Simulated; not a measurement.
# ZrHCl: one candidate of a structure search, part 2 of 3

Aim: relax a trial structure of ZrHCl and see where it ends.

DFT PBE, scalar-relativistic, plane waves, PAW. Earlier steps stand in the parts before.

**4. Coarse relaxation, continued**

The end of the coarse run is made exact in the group found at a tolerance of 0.06 Å and reduced to its primitive cell.

Input file input.yaml:

```yaml
crystal:
  lattice:
    - [3.9425871631, 0.0, 0.0]
    - [-1.9712935816, 3.4143806399, 0.0]
    - [0.0, 0.0, 3.0727496478]
  atoms:
    - { symbol: Zr, position: [0.6666666667, 0.3333333333, 0.0] }
    - { symbol: H, position: [0.0, 0.0, 0.5] }
    - { symbol: Cl, position: [0.3333333333, 0.6666666667, 0.5] }
basis:
  ecutwfc: 420
kpoints:
  mp_grid: { grid: [6, 6, 6] }
hamiltonian:
  xc: pbe
scf:
  occupations: { method: gaussian, width: 0.1 }
  lower_state_search: "off"
output:
  forces: true
  stress: true
  eigenvalues: true
relax:
  adjacent_minimum: "off"
  f_tol: 0.04
  max_steps: 70
  cell: { stress_tol: 0.4 }
```

On the command line:

```bash
dft run input.yaml --threads 1 --pin off --max-ram 2560MiB --backend cpu --events-out ev --progress --plain --runs-dir out
```

What it wrote:

```text
Warning: RAYON_NUM_THREADS=1 ignored (pool sized by the plan → 1); use --threads N
Engine: dft, x86_64-unknown-linux-gnu
Pseudopotentials: kind: paw
Pseudopotential: Zr, paw, valence charge 12, recommended cutoff 420 eV (normal), Zr.paw
Pseudopotential: H, paw, valence charge 1, recommended cutoff 420 eV (normal), H.paw
Pseudopotential: Cl, paw, valence charge 7, recommended cutoff 420 eV (normal), Cl.paw
Functional definition: PBE
  parameter kappa = 0.804
  parameter beta = 0.06672455060314922
  exchange = pbe_x(kappa = kappa, mu = beta*pi^2/3)
  correlation = pbe_c(beta = beta)
Crystal: 3 atoms, lattice volume = 41.364 Å³
Basis set: ecut = 420 eV, 827 PW (Γ), exchange–correlation on 54×54×48 points (8 copies of the dense FFT grid, shifted against one another)
Bands: 14, of which v1, the nominal top of the filled ones, is band 10 counted from 1 (9 counted from 0)
Symmetry: 12 space group operations
Space group: P-6m2 (ITA 187), of the structure as read, at distance tolerance 3.5e-5 Å
k-points: 28 of 216 (time reversal used)
Non-local potential: Zr, projectors of the file, l = 0: 3, l = 1: 2, l = 2: 2, l = 3: 2
Non-local potential: H, projectors of the file, l = 0: 2, l = 1: 1
Non-local potential: Cl, projectors of the file, l = 0: 2, l = 1: 2, l = 2: 2
PAW form: soft (Blöchl's): semilocal exchange-correlation on the pseudo side does not see the compensation charge
PAW one-centre angular grid: Zr, 590 points (default); XC on 64 Gauss nodes
PAW one-centre angular grid: H, 110 points (default); XC on 64 Gauss nodes
PAW one-centre angular grid: Cl, 110 points (default); XC on 64 Gauss nodes
Initial density: superposition of atomic densities (neutral atoms: chi_scale 0, normalization atom), corrected by the library's trained network
Initial wavefunctions: pseudopotential atomic-orbital guess
Functional: x = pbe(κ = 0.804, μ = 0.2195149727645171), c = pbe(β = 0.06672455060314922)
SCF iter   1: F=—  HF=-5279.164284 eV  |F-HF|=—  |Δ(HF+E_count)|=         —  Δρ=1.09e-2  dr2=5.26e-2  ethr=1.77e-3  ⟨swp⟩=5.5  Hψ=2005  notcnv=0
preconditioner: auto → none  [insulator: Δε(μ)=0.115 eV  Ē_g=9.146 eV  σ=0.100 eV  W_gap=0.58  n_scr=8 (ndim 8)  ℏωp=20.0 eV  f_vac=0.000  D(μ)=1.45/eV (n_scr^D=8)  ε∞_Penn≈5.8]
SCF iter   2: F=—  HF=-5279.151373 eV  |F-HF|=—  |Δ(HF+E_count)|=   1.29e-2  Δρ=4.29e-3  dr2=5.65e-3  ethr=2.63e-4  ⟨swp⟩=1.1  Hψ=620  notcnv=0
SCF iter   3: F=—  HF=-5279.150662 eV  |F-HF|=—  |Δ(HF+E_count)|=   7.11e-4  Δρ=8.70e-4  dr2=1.81e-4  ethr=2.83e-5  ⟨swp⟩=2.0  Hψ=442  notcnv=0
SCF iter   4: F=—  HF=-5279.150693 eV  |F-HF|=—  |Δ(HF+E_count)|=   3.06e-5  Δρ=1.24e-4  dr2=3.23e-6  ethr=9.03e-7  ⟨swp⟩=2.2  Hψ=546  notcnv=0
SCF iter   5: F=—  HF=-5279.150688 eV  |F-HF|=—  |Δ(HF+E_count)|=   4.56e-6  Δρ=3.30e-5  dr2=1.51e-7  ethr=1.61e-8  ⟨swp⟩=2.7  Hψ=703  notcnv=0
SCF iter   6: F=-5279.150688 eV  HF=-5279.150688 eV  |F-HF|=1.02e-9  |Δ(HF+E_count)|=   2.88e-7  Δρ=3.69e-6  dr2=4.26e-9  ethr=5.00e-10  ⟨swp⟩=5.1  Hψ=1823  notcnv=0
SCF 1 converged in 6 iterations: F = -5279.150688 eV  dr2 = 4.26e-9
relax step   1: F+E_penalty+E_count = -5279.15068824 eV  Δ(F+E_penalty+E_count) = +0.000e0 eV  max|allowed force component| = 1.480e-16 eV/Å  Δτ_max = 0.0000 Å  P = +0.660 GPa  Ω = 41.364 Å³  (6 SCF iters, dr2 threshold 1.00e-7 eV, accepted)
Crystal: 3 atoms, lattice volume = 41.610 Å³
Basis set: ecut = 420 eV, 825 PW (Γ), exchange–correlation on 54×54×48 points (8 copies of the dense FFT grid, shifted against one another)
Initial density: handed on by an earlier stage of this run
Initial wavefunctions: those handed on with the density
iter 1 solved again at ethr=2.74e-4 eV; its pass at ethr=3.10e-3 eV (dr2=5.48e-2 eV) is discarded
SCF iter   1: F=—  HF=-5279.140631 eV  |F-HF|=—  |Δ(HF+E_count)|=         —  Δρ=9.27e-3  dr2=5.55e-2  ethr=2.74e-4  ⟨swp⟩=1.0  Hψ=2619  notcnv=0
preconditioner: auto → none  [metal: Δε(μ)=0.026 eV  Ē_g=8.948 eV  σ=0.100 eV  W_gap=0.14  n_scr=8 (ndim 8)  ℏωp=19.9 eV  f_vac=0.000  D(μ)=1.82/eV (n_scr^D=20)]
SCF iter   2: F=—  HF=-5279.122963 eV  |F-HF|=—  |Δ(HF+E_count)|=   1.77e-2  Δρ=3.18e-3  dr2=3.39e-3  ethr=2.74e-4  ⟨swp⟩=2.7  Hψ=595  notcnv=0
SCF iter   3: F=—  HF=-5279.122422 eV  |F-HF|=—  |Δ(HF+E_count)|=   5.41e-4  Δρ=8.34e-4  dr2=9.19e-5  ethr=1.69e-5  ⟨swp⟩=2.6  Hψ=575  notcnv=0
SCF iter   4: F=—  HF=-5279.122466 eV  |F-HF|=—  |Δ(HF+E_count)|=   4.47e-5  Δρ=9.52e-5  dr2=1.82e-6  ethr=4.59e-7  ⟨swp⟩=2.7  Hψ=679  notcnv=0
iter 5 did not close the SCF: its close was put off for the readings that it lacked (scf_convergence_deferred on its scf_iter line)
SCF iter   5: F=-5279.122467 eV  HF=-5279.122467 eV  |F-HF|=3.84e-8  |Δ(HF+E_count)|=   9.92e-7  Δρ=1.79e-5  dr2=5.37e-8  ethr=9.11e-9  ⟨swp⟩=2.0  Hψ=539  notcnv=0
SCF iter   6: F=-5279.122467 eV  HF=-5279.122467 eV  |F-HF|=1.81e-10  |Δ(HF+E_count)|=   4.86e-8  Δρ=1.58e-6  dr2=5.10e-10  ethr=2.69e-10  ⟨swp⟩=2.4  Hψ=1327  notcnv=0
SCF 2 converged in 6 iterations: F = -5279.122467 eV  dr2 = 5.10e-10
relax step   2: F+E_penalty+E_count = -5279.12246727 eV  Δ(F+E_penalty+E_count) = +2.822e-2 eV  max|allowed force component| = 1.534e-16 eV/Å  Δτ_max = 0.0000 Å  P = +1.972 GPa  Ω = 41.610 Å³  energy of the carried Pulay correction = -6.704e-5 eV  (6 SCF iters, dr2 threshold 3.00e-7 eV, rejected (line search))
Crystal: 3 atoms, lattice volume = 42.238 Å³
Basis set: ecut = 420 eV, 839 PW (Γ), exchange–correlation on 54×54×48 points (8 copies of the dense FFT grid, shifted against one another)
iter 1 solved again at ethr=1.36e-4 eV; its pass at ethr=3.10e-3 eV (dr2=2.72e-2 eV) is discarded
SCF iter   1: F=—  HF=-5279.176342 eV  |F-HF|=—  |Δ(HF+E_count)|=         —  Δρ=6.17e-3  dr2=2.72e-2  ethr=1.36e-4  ⟨swp⟩=1.0  Hψ=2540  notcnv=0
preconditioner: auto → none  [insulator: Δε(μ)=0.222 eV  Ē_g=8.942 eV  σ=0.100 eV  W_gap=0.81  n_scr=8 (ndim 8)  ℏωp=19.8 eV  f_vac=0.000  D(μ)=1.22/eV (n_scr^D=8)  ε∞_Penn≈5.9]
SCF iter   2: F=—  HF=-5279.167463 eV  |F-HF|=—  |Δ(HF+E_count)|=   8.88e-3  Δρ=2.06e-3  dr2=1.57e-3  ethr=1.36e-4  ⟨swp⟩=2.7  Hψ=589  notcnv=0
SCF iter   3: F=—  HF=-5279.167161 eV  |F-HF|=—  |Δ(HF+E_count)|=   3.02e-4  Δρ=5.36e-4  dr2=3.60e-5  ethr=7.87e-6  ⟨swp⟩=2.6  Hψ=567  notcnv=0
SCF iter   4: F=—  HF=-5279.167173 eV  |F-HF|=—  |Δ(HF+E_count)|=   1.26e-5  Δρ=4.89e-5  dr2=4.89e-7  ethr=1.80e-7  ⟨swp⟩=3.0  Hψ=674  notcnv=0
SCF iter   5: F=—  HF=-5279.167172 eV  |F-HF|=—  |Δ(HF+E_count)|=   7.16e-7  Δρ=1.04e-5  dr2=2.14e-8  ethr=2.45e-9  ⟨swp⟩=2.3  Hψ=613  notcnv=0
SCF iter   6: F=-5279.167172 eV  HF=-5279.167172 eV  |F-HF|=7.46e-11  |Δ(HF+E_count)|=   1.47e-8  Δρ=1.09e-6  dr2=2.62e-10  ethr=9.60e-12  ⟨swp⟩=5.3  Hψ=1723  notcnv=0
SCF 3 converged in 6 iterations: F = -5279.167172 eV  dr2 = 2.62e-10
relax step   3: F+E_penalty+E_count = -5279.16717249 eV  Δ(F+E_penalty+E_count) = -1.648e-2 eV  max|allowed force component| = 1.106e-16 eV/Å  Δτ_max = 0.0000 Å  P = -0.573 GPa  Ω = 42.238 Å³  energy of the carried Pulay correction = -2.742e-4 eV  (6 SCF iters, accepted)
Crystal: 3 atoms, lattice volume = 41.959 Å³
iter 1 solved again at ethr=1.07e-6 eV; its pass at ethr=3.10e-3 eV (dr2=2.15e-4 eV) is discarded
SCF iter   1: F=—  HF=-5279.167853 eV  |F-HF|=—  |Δ(HF+E_count)|=         —  Δρ=5.17e-4  dr2=2.22e-4  ethr=1.07e-6  ⟨swp⟩=2.6  Hψ=2388  notcnv=0
preconditioner: auto → none  [insulator: Δε(μ)=0.197 eV  Ē_g=8.946 eV  σ=0.100 eV  W_gap=0.71  n_scr=8 (ndim 8)  ℏωp=19.9 eV  f_vac=0.000  D(μ)=1.22/eV (n_scr^D=8)  ε∞_Penn≈5.9]
SCF iter   2: F=—  HF=-5279.167786 eV  |F-HF|=—  |Δ(HF+E_count)|=   6.71e-5  Δρ=1.81e-4  dr2=1.84e-5  ethr=1.07e-6  ⟨swp⟩=2.2  Hψ=544  notcnv=0
SCF iter   3: F=—  HF=-5279.167782 eV  |F-HF|=—  |Δ(HF+E_count)|=   4.62e-6  Δρ=4.24e-5  dr2=4.93e-7  ethr=9.18e-8  ⟨swp⟩=2.2  Hψ=518  notcnv=0
iter 4 did not close the SCF: its close was put off for the readings that it lacked (scf_convergence_deferred on its scf_iter line)
SCF iter   4: F=-5279.167781 eV  HF=-5279.167781 eV  |F-HF|=4.26e-10  |Δ(HF+E_count)|=   1.16e-8  Δρ=4.14e-6  dr2=3.30e-9  ethr=2.47e-9  ⟨swp⟩=2.4  Hψ=692  notcnv=0
iter 5 did not close the SCF: its close was put off for the readings that it lacked (scf_convergence_deferred on its scf_iter line)
SCF iter   5: F=-5279.167781 eV  HF=-5279.167781 eV  |F-HF|=2.16e-10  |Δ(HF+E_count)|=   1.05e-9  Δρ=1.37e-6  dr2=2.24e-10  ethr=1.65e-11  ⟨swp⟩=3.0  Hψ=699  notcnv=0
SCF iter   6: F=-5279.167781 eV  HF=-5279.167781 eV  |F-HF|=2.73e-12  |Δ(HF+E_count)|=  2.51e-10  Δρ=8.73e-8  dr2=1.82e-12  ethr=1.12e-12  ⟨swp⟩=1.0  Hψ=1070  notcnv=0
SCF 4 converged in 6 iterations: F = -5279.167781 eV  dr2 = 1.82e-12
relax step   4: F+E_penalty+E_count = -5279.16778150 eV  Δ(F+E_penalty+E_count) = -6.090e-4 eV  max|allowed force component| = 2.086e-16 eV/Å  Δτ_max = 0.0000 Å  P = -0.017 GPa  Ω = 41.959 Å³  energy of the carried Pulay correction = -1.860e-4 eV  (6 SCF iters, dr2 threshold 3.00e-7 eV, accepted)
Initial wavefunctions: pseudopotential atomic-orbital guess (no wavefunctions were taken with the density)
iter 1 solved again at ethr=1.98e-7 eV; its pass at ethr=3.10e-3 eV (dr2=3.95e-5 eV) is discarded
SCF iter   1: F=—  HF=-5279.168005 eV  |F-HF|=—  |Δ(HF+E_count)|=         —  Δρ=9.15e-5  dr2=1.50e-7  ethr=1.98e-7  ⟨swp⟩=3.0  Hψ=3047  notcnv=0
preconditioner: auto → none  [insulator: Δε(μ)=0.199 eV  Ē_g=8.956 eV  σ=0.100 eV  W_gap=0.72  n_scr=8 (ndim 8)  ℏωp=19.9 eV  f_vac=0.000  D(μ)=1.22/eV (n_scr^D=8)  ε∞_Penn≈5.9]
SCF iter   2: F=—  HF=-5279.168005 eV  |F-HF|=—  |Δ(HF+E_count)|=   2.77e-7  Δρ=4.57e-5  dr2=3.60e-8  ethr=7.48e-10  ⟨swp⟩=2.1  Hψ=647  notcnv=0
iter 3 did not close the SCF: its close was put off for the readings that it lacked (scf_convergence_deferred on its scf_iter line)
SCF iter   3: F=-5279.168008 eV  HF=-5279.168008 eV  |F-HF|=1.52e-9  |Δ(HF+E_count)|=   3.60e-6  Δρ=2.06e-6  dr2=9.59e-10  ethr=1.80e-10  ⟨swp⟩=2.2  Hψ=573  notcnv=0
iter 4 did not close the SCF: its close was put off for the readings that it lacked (scf_convergence_deferred on its scf_iter line)
SCF iter   4: F=-5279.168008 eV  HF=-5279.168008 eV  |F-HF|=1.96e-10  |Δ(HF+E_count)|=   1.63e-9  Δρ=6.18e-7  dr2=4.97e-11  ethr=4.79e-12  ⟨swp⟩=2.0  Hψ=656  notcnv=0
iter 5 did not close the SCF: its close was put off for the readings that it lacked (scf_convergence_deferred on its scf_iter line)
SCF iter   5: F=-5279.168008 eV  HF=-5279.168008 eV  |F-HF|=0.00e0  |Δ(HF+E_count)|=  2.06e-10  Δρ=5.29e-8  dr2=7.17e-13  ethr=1.00e-12  ⟨swp⟩=2.0  Hψ=675  notcnv=0
SCF iter   6: F=-5279.168008 eV  HF=-5279.168008 eV  |F-HF|=2.73e-12  |Δ(HF+E_count)|=  1.82e-12  Δρ=1.58e-8  dr2=7.46e-14  ethr=1.00e-12  ⟨swp⟩=1.2  Hψ=901  notcnv=0
SCF 5 converged in 6 iterations: F = -5279.168008 eV  dr2 = 7.46e-14
relax step   5: F+E_penalty+E_count = -5279.16800817 eV  Δ(F+E_penalty+E_count) = -2.267e-4 eV  max|allowed force component| = 2.587e-16 eV/Å  Δτ_max = 0.0000 Å  P = -0.013 GPa  Ω = 41.959 Å³  stress off target by 2.00e-2 GPa  SCF on the basis re-selected at this cell (its energy is not comparable with the rows above)  (6 SCF iters)
basis re-selected at this cell: Δ(F+E_penalty+E_count) = -2.267e-4 eV, ΔP = +0.005 GPa vs the last step (what re-selecting the basis moved, of the pressure what is left beyond the Pulay correction that the steps carried, after the strain that the cell walked since its last selection, with what the two solves' SCF thresholds leave and, on support functions, any second-order correction that the steps lacked; it is no measure of the basis error at this ecutwfc). This SCF's stress stands 2.00e-2 GPa from its target on what of the cell is left free (relax.cell.stress_tol is 4.00e-1 GPa) and its largest allowed force component is 2.59e-16 eV/Å (relax.f_tol is 4.00e-2 eV/Å): within both
SCF converged after 6 iterations
Free energy (F): -5279.168008 eV
Harris-Foulkes:  -5279.168008 eV  (|F-HF|=2.73e-12)
Internal energy: -5279.161897 eV  (E = F + TS)
E sigma→0 (E₀):  -5279.164953 eV
Entropy (-TS):   -0.006111 eV (-2.037 meV/atom)
Fermi energy:    12.637192 eV
--- Per-component energies (eV) ---
  E_band       = -102.645196
  E_kinetic    = 509.122630
  E_local      = -841.416872  (includes V_loc(G=0)·N_el)
  E_nonlocal   = 110.564732
  E_hartree    = 261.043137
  E_xc         = -278.199297
  E_vxc        = -325.403508  (∫ρ·V_xc dr)
  E_paw        = -3613.661168  (= ΣΔE_a)
  E_vpaw       = -77.597538  (= ΣTr[D̂ρ^β])
  E_aug_tail   = -0.000919  (compensation charges beyond the density's cutoff)
  E_ewald      = -1426.614141
  E_smearing   = -0.006111  (= −TS)
  E_closure    = 0.000000  (closes the sum)
  Σ components = -5279.168008   (vs F -5279.168008, Δ=0.00e0)
--- Forces (eV/Å), atoms counted from 1 ---
  atom   1  Zr     0.00000000     0.00000000     0.00000000
  atom   2  H      0.00000000    -0.00000000     0.00000000
  atom   3  Cl    -0.00000000    -0.00000000     0.00000000
  max |Σ_I F_I| component: 3.34e-16 eV/Å
--- Stress (GPa, compression-positive) ---
       -0.020045      -0.000000       0.000000
       -0.000000      -0.020045       0.000000
        0.000000       0.000000       0.002120
  P = ⅓ Tr σ = -0.0127 GPa (-0.127 kbar)
--- Band table (eV; the first three rows and the last of 28) ---
  k-point 0: bands = ["-37.4486", "-15.5267", "-15.5267", "-14.9170", "-6.2854", "5.5941", "5.5941", "8.1587", "8.2125", "10.2155", "14.0436", "14.0436", "14.9194", "14.9194"]
  k-point 1: bands = ["-37.4261", "-15.5010", "-15.5010", "-15.1525", "-6.0344", "5.7539", "5.7539", "6.5730", "8.7047", "11.5053", "12.6885", "12.6885", "15.1467", "15.1467"]
  k-point 2: bands = ["-37.3809", "-15.5965", "-15.4490", "-15.4490", "-5.4840", "4.5169", "6.0741", "6.0741", "9.6751", "11.7472", "11.7472", "13.6741", "13.6741", "13.8814"]
  k-point 27: bands = ["-37.3522", "-15.7480", "-15.4935", "-15.4767", "-5.2770", "4.1817", "4.3051", "6.2603", "12.1480", "12.4675", "12.6815", "13.8281", "15.2857", "15.4595"]
--- Relaxed structure (4 steps of the walk, 3 accepted, 1 SCFs on fresh bases) ---
  F+E_penalty+E_count = -5279.16800817 eV   max|allowed force component| = 2.587e-16 eV/Å   (the final SCF, on the basis selected at the relaxed cell)
  cell:  # Å, volume = 41.9593 Å³
    - [4.001186335197053, 2.929658028678522e-11, 0.0]
    - [-2.000593167623898, 3.4651290115411584, 0.0]
    - [0.0, 0.0, 3.026356821472491]
  atoms:
    - { symbol: Zr, position: [0.6666666666666667, 0.3333333333333333, 0.0] }
    - { symbol: H, position: [5.589056281152133e-34, 7.270161027429533e-34, 0.5] }
    - { symbol: Cl, position: [0.33333333333333337, 0.6666666666666666, 0.5] }
```

It took 7.3 s on 1 thread of Intel Xeon Platinum 8488C (Sapphire Rapids), shared host; peak memory 0.39 GiB.

The steps of the relaxation:

```csv
step,E - E(step 1) (eV/cell),largest force component (eV/Å),pressure (GPa),volume (Å³)
1,0.0000,0.0000,0.66,41.36
2,0.0282,0.0000,1.97,41.61
3,-0.0165,0.0000,-0.57,42.24
4,-0.0171,0.0000,-0.02,41.96
5,-0.0173,0.0000,-0.01,41.96
```

Step 1 is the start. Step 5 repeats the geometry before it on a plane-wave basis chosen anew for that cell, so its energy need not be comparable with the rows above. Step 2 was tried and not accepted.

|  | before | after | change |
| --- | --- | --- | --- |
| a (Å) | 3.943 | 4.001 | +1.5 % |
| b (Å) | 3.943 | 4.001 | +1.5 % |
| c (Å) | 3.073 | 3.026 | -1.5 % |
| volume (Å³/atom) | 13.79 | 13.99 | +1.4 % |
| shortest distance (Å) | 2.276 | 2.310 | +1.5 % |
| space group (0.01 Å) | P-6m2 | P-6m2 | same |

The run keeps the 12 symmetry operations of the start, so it could not have lowered the symmetry.

**5. Spin check on a coarse mesh**

Input file input.yaml:

```yaml
crystal:
  lattice:
    - [4.0011863352, 0.0, 0.0]
    - [-2.0005931676, 3.4651290116, 0.0]
    - [0.0, 0.0, 3.0263568215]
  atoms:
    - { symbol: Zr, position: [0.6666666667, 0.3333333333, 0.0], spin: 1.0 }
    - { symbol: H, position: [0.0, 0.0, 0.5] }
    - { symbol: Cl, position: [0.3333333333, 0.6666666667, 0.5] }
basis:
  ecutwfc: 420
kpoints:
  mp_grid: { grid: [6, 6, 6] }
hamiltonian:
  xc: pbe
scf:
  occupations: { method: gaussian, width: 0.1 }
  lower_state_search: "off"
output:
  forces: true
  stress: true
  eigenvalues: true
  populations: true
magnetization:
  spin_polarized: true
```

On the command line:

```bash
dft run input.yaml --threads 1 --pin off --max-ram 2560MiB --backend cpu --events-out ev --progress --plain --runs-dir out
```

What it wrote, cut to the lines that bear on the results:

```text
[...]
SCF converged after 17 iterations
Magnetization: -0.0000 μB (10.0000 up, 10.0000 down)
Absolute magnetization: 0.0000 μB (∫|ρ↑−ρ↓|, with the PAW one-centre terms)
Spin contamination: 0.0000 ħ² per cell (⟨S²⟩ above its minimum at these occupations)
[...]
  P = ⅓ Tr σ = -0.0127 GPa (-0.127 kbar)
--- Band table (eV; the first three rows and the last of 56) ---
  k-point 0 ↑: bands = ["-37.4486", "-15.5267", "-15.5267", "-14.9170", "-6.2854", "5.5941", "5.5941", "8.1587", "8.2125", "10.2155", "14.0436", "14.0436", "14.9194", "14.9194", "16.8841"]
[...]
--- Löwdin populations: 3 sites ---
  site symbol       q [e]    m [muB]
     0     Zr     11.5709    -0.0000
     1      H      1.2542    -0.0000
     2     Cl      7.0009     0.0000
  spilling = 0.008699 (of n_electrons = 20.000000)
```

It took 5.1 s on 1 thread of Intel Xeon Platinum 8488C (Sapphire Rapids), shared host; peak memory 0.38 GiB.

By site:

```tsv
atom	Löwdin electrons
Zr1	11.57
H2	1.25
Cl3	7.00
```

The Löwdin counts miss 0.17 of the 20 electrons, which the atomic orbitals do not span, so they are no charges.

The same cell is solved with trial moments on Zr. The largest site moment that stays is 0.00 μB and the cell's total 0.00 μB. The workflow keeps spin only above 0.25 μB on a site, so the next run goes without spin.

(Part 2 of 3 ends here.)
